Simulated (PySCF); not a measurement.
# CH3I (methyl iodide) at M06-2X/def2-SVPD (core potential)

Aim: the vertical electron affinity of CH3I (methyl iodide) at M06-2X/def2-SVPD (core potential), from 2 runs. 

The results are computed with PySCF 2.14.0.

1 further run of the same task is left out (set aside as unsound or not needed).

**Experimental background.**

From NIST CCCBDB, for the gas: dipole moment 1.62 D.

The runs below are set against these values where they give the same quantity.

### 1 The system as given

CH3I: 5 atoms, total charge 0, spin state singlet. SMILES: `CI`. The coordinates come from a PBE0-D4/def2-TZVP relaxation.

Bond lengths: C1–I2 2.129 Å, C1–H3 1.086 Å, C1–H4 1.086 Å, C1–H5 1.086 Å. Angles: I2–C1–H3 107.7°, I2–C1–H4 107.7°, I2–C1–H5 107.7°, H3–C1–H4 111.2°, H3–C1–H5 111.2°, H4–C1–H5 111.2°.

### 2 The energy at M06-2X/def2-SVPD (core potential)

File geometry.xyz:

```xyz
5

C     -0.044100    -0.162730     0.153180
I      0.368060     1.358130    -1.278460
H      0.760650    -0.889590     0.103440
H     -0.088230     0.307420     1.130650
H     -0.996380    -0.613220    -0.108810
```

File run.py:

```python
# CI
from pyscf import gto, dft

molecule = gto.Mole()
molecule.atom = 'geometry.xyz'
molecule.charge = 0
molecule.max_memory = 1860
molecule.spin = 0
molecule.basis = 'def2-svpd'
molecule.verbose = 4
molecule.ecp = {'I': 'def2-svp'}
molecule.build()

mf = dft.RKS(molecule)
mf.xc = 'm06-2x'
mf.grids.level = 5
mf.conv_tol = 1e-10
mf.kernel()
if not mf.converged:
    mf = mf.newton().run(mf.mo_coeff, mf.mo_occ)

e_final = mf.e_tot
print('Final energy', e_final)
```

Started as:

```bash
$ OMP_NUM_THREADS=1 python run.py
```

The program printed:

```text
PySCF version 2.14.0

[... 55 lines left out ...]
WARN: HOMO 0.0100621421740797 == LUMO 0.0100658017061478
[... 24 lines left out ...]
converged SCF energy = -337.475543951491
Final energy -337.4755439514909
```

It took 22 s on 1 thread of Arm Neoverse V1, shared host; peak memory 0.43 GiB.

### 3 The doublet anion at the same level

File run.py:

```python
from pyscf import gto, dft

mol = gto.M(
    atom=[
    ('C', (-0.044100, -0.162730, 0.153180)),
    ('I', (0.368060, 1.358130, -1.278460)),
    ('H', (0.760650, -0.889590, 0.103440)),
    ('H', (-0.088230, 0.307420, 1.130650)),
    ('H', (-0.996380, -0.613220, -0.108810)),
],
    verbose=4,
    basis='def2-svpd',
    charge=-1,
    max_memory=1860,
    spin=1,
    ecp={'I': 'def2-svp'},
)

mf = dft.UKS(mol)
mf.xc = 'm06-2x'
mf.conv_tol = 1e-10
mf.grids.level = 5
mf.kernel()
if not mf.converged:
    mf = mf.newton().run(mf.mo_coeff, mf.mo_occ)

energy = mf.e_tot
print('E = %.10f Eh' % energy)
```

Started as:

```bash
$ OMP_NUM_THREADS=1 python run.py
```

The program printed:

```text
PySCF version 2.14.0

[... 55 lines left out ...]
WARN: HOMO -0.645830076039948 >= LUMO -0.64583007603995
[... 4 lines left out ...]
WARN: beta  nocc = 17  HOMO 0.188339617756727 >= LUMO 0.188341592222854
[... 1 line left out ...]
WARN: HOMO 0.188339617756727 >= LUMO 0.188341592222854
[... 90 lines left out ...]
converged SCF energy = -337.445091509818  <S^2> = 0.75269308  2S+1 = 2.0026913
E = -337.4450915098 Eh
```

Run time: 74 s. Hardware: 1 thread of Arm Neoverse V1, shared host; peak memory 0.46 GiB.

### 4 What came out

At M06-2X/def2-SVPD (core potential):

```
                                         quantity          value
                       singlet CH3I: total energy  -337.47554 Eh
                      singlet CH3I: dipole moment         1.71 D
                        singlet CH3I: HOMO energy       -8.45 eV
                        singlet CH3I: LUMO energy       -0.22 eV
                      singlet CH3I: HOMO–LUMO gap        8.22 eV
                      doublet anion: total energy  -337.44509 Eh
doublet anion: HOMO energy (highest over α and β)        1.50 eV
 doublet anion: LUMO energy (lowest over α and β)        3.39 eV
                              doublet anion: ⟨S²⟩          0.753
vertical electron affinity (to the doublet anion)      -0.829 eV
```

What this shows: The anion lies 0.83 eV (19.1 kcal/mol) above the neutral: the electron isn't bound at this level, and such a value depends on the basis. At M06-2X/def2-SVPD: Experiment gives 1.62 D for the dipole moment (NIST CCCBDB), so the computed value is 0.09 D (6 %) too high. The HOMO (doublet anion) lies at positive energy, 1.50 eV; only total energies tell whether the electron is bound.
